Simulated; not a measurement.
# ZrCrF6: magnetic order and moments

The task, for ZrCrF6: find which magnetic order is lowest.

Method: DFT PBE, scalar-relativistic, plane waves, PAW for the base; runs at other levels say so in their headings and inputs.

**1. The starting structure**

The structure is cubic, space group Fm-3m (No. 225). The conventional cell has a = 8.318 Å, b = 8.318 Å, c = 8.318 Å, α = 90.00°, β = 90.00°, γ = 90.00°. Zr (site symmetry m-3m) has 6 F at 2.04 Å as nearest neighbours. Cr (site symmetry m-3m) is surrounded by 6 F at 2.12 Å. F (site symmetry 4mm) is surrounded by 1 Zr at 2.04 Å and 1 Cr at 2.12 Å.

Structure file:

```xyz
8
Lattice="0.0000 4.1588 4.1588 4.1588 0.0000 4.1588 4.1588 4.1588 0.0000" Properties=species:S:1:pos:R:3 pbc="T T T"
Zr    4.1588    4.1588    4.1588
Cr    0.0000    0.0000    0.0000
F     4.1588    6.2021    4.1588
F     4.1588    4.1588    2.1156
F     4.1588    2.1156    4.1588
F     6.2021    4.1588    4.1588
F     2.1156    4.1588    4.1588
F     4.1588    4.1588    6.2021
```

The structure comes from the Materials Project (structure only); it is used as listed.

**2. The base input**

input.yaml reads:

```yaml
crystal:
  lattice:
    - [0.0, 4.158821, 4.158821]
    - [4.158821, 0.0, 4.158821]
    - [4.158821, 4.158821, 0.0]
  atoms:
    - { symbol: Zr, position: [0.5, 0.5, 0.5] }
    - { symbol: Cr, position: [0.0, 0.0, 0.0], spin: 3.56 }
    - { symbol: F, position: [0.745651, 0.254349, 0.745651] }
    - { symbol: F, position: [0.254349, 0.254349, 0.745651] }
    - { symbol: F, position: [0.254349, 0.745651, 0.254349] }
    - { symbol: F, position: [0.254349, 0.745651, 0.745651] }
    - { symbol: F, position: [0.745651, 0.254349, 0.254349] }
    - { symbol: F, position: [0.745651, 0.745651, 0.254349] }
basis:
  ecutwfc: 420
kpoints:
  mp_grid: { grid: [8, 8, 8] }
hamiltonian:
  xc: pbe
scf:
  occupations: { method: gaussian, width: 0.1 }
output:
  forces: true
  stress: true
  eigenvalues: true
  populations: true
  write_density: true
  write_potential: true
  elf: true
  volumetric_format: npy
magnetization:
  spin_polarized: true
```

It was run beforehand and gave: -1552.5436 eV/atom at zero smearing, pressure -1.98 GPa, largest force 0.140 eV/Å, no gap on the mesh, site moments Cr +3.23 μB, in 11 SCF cycles and 20 s.

**3. Magnetic start with U = 4 eV: no spin polarisation**

Changes to input.yaml since step 2:

```diff
@@ -7,3 +7,3 @@
     - { symbol: Zr, position: [0.5, 0.5, 0.5] }
-    - { symbol: Cr, position: [0.0, 0.0, 0.0], spin: 3.56 }
+    - { symbol: Cr, position: [0.0, 0.0, 0.0] }
     - { symbol: F, position: [0.745651, 0.254349, 0.745651] }
@@ -20,4 +20,5 @@
   xc: pbe
+  hubbard: { sites: [{ species: Cr, l: d, u_eff: 4.0 }] }
 scf:
-  occupations: { method: gaussian, width: 0.1 }
+  occupations: { method: gaussian, width: 0.05 }
 output:
@@ -26,8 +27 @@
   eigenvalues: true
-  populations: true
-  write_density: true
-  write_potential: true
-  elf: true
-  volumetric_format: npy
-magnetization:
-  spin_polarized: true
```

On the command line:

```bash
$ dft run input.yaml --threads 2 --pin off --max-ram 5120MiB --backend cpu --events-out ev --progress --plain --runs-dir out
```

The program printed, shortened:

```text
Warning: RAYON_NUM_THREADS=2 ignored (pool sized by the plan → 2); use --threads N
Zr: projections on atomic orbitals take those of the free atom [Ar 3d10] 4s2 4p6 4d2 5s2, of charge +0.00 (hamiltonian.pseudopotentials.projection_atoms); the dataset's partial waves leave at most 4.4e-6 of an orbital's norm unspanned inside its sphere
Cr: projections on atomic orbitals take those of the free atom [Ne] 3s2 3p6 3d5 4s1, of charge +0.00 (hamiltonian.pseudopotentials.projection_atoms); the dataset's partial waves leave at most 7.0e-7 of an orbital's norm unspanned inside its sphere
[...]
Fermi energy:    3.721243 eV
[...]
--- Forces (eV/Å), atoms counted from 1 ---
  atom   1  Zr     0.00000000    -0.00000000     0.00000000
  atom   2  Cr    -0.00000000     0.00000000    -0.00000000
  atom   3  F      0.00000000     0.29545714     0.00000000
  atom   4  F     -0.00000000    -0.00000000    -0.29545714
  atom   5  F     -0.00000000    -0.29545714     0.00000000
  atom   6  F      0.29545714    -0.00000000     0.00000000
  atom   7  F     -0.29545714    -0.00000000     0.00000000
  atom   8  F      0.00000000    -0.00000000     0.29545714
[...]
--- Stress (GPa, compression-positive) ---
       -4.359910       0.000000      -0.000000
       -0.000000      -4.359910       0.000000
        0.000000       0.000000      -4.359910
  P = ⅓ Tr σ = -4.3599 GPa (-43.599 kbar)
--- Band table (eV; the first three rows and the last of 29) ---
[...]
Occupation matrices written to <dir>
```

It took 17 s on 2 threads of Arm Neoverse V1, shared host; peak memory 0.6 GiB.

This run gives -1551.8318 eV/atom at zero smearing, pressure -4.36 GPa, largest force 0.295 eV/Å and no gap on the mesh. The log warns that the count of filled bands differs between k-points.

(Continued in part 2 of 3.)
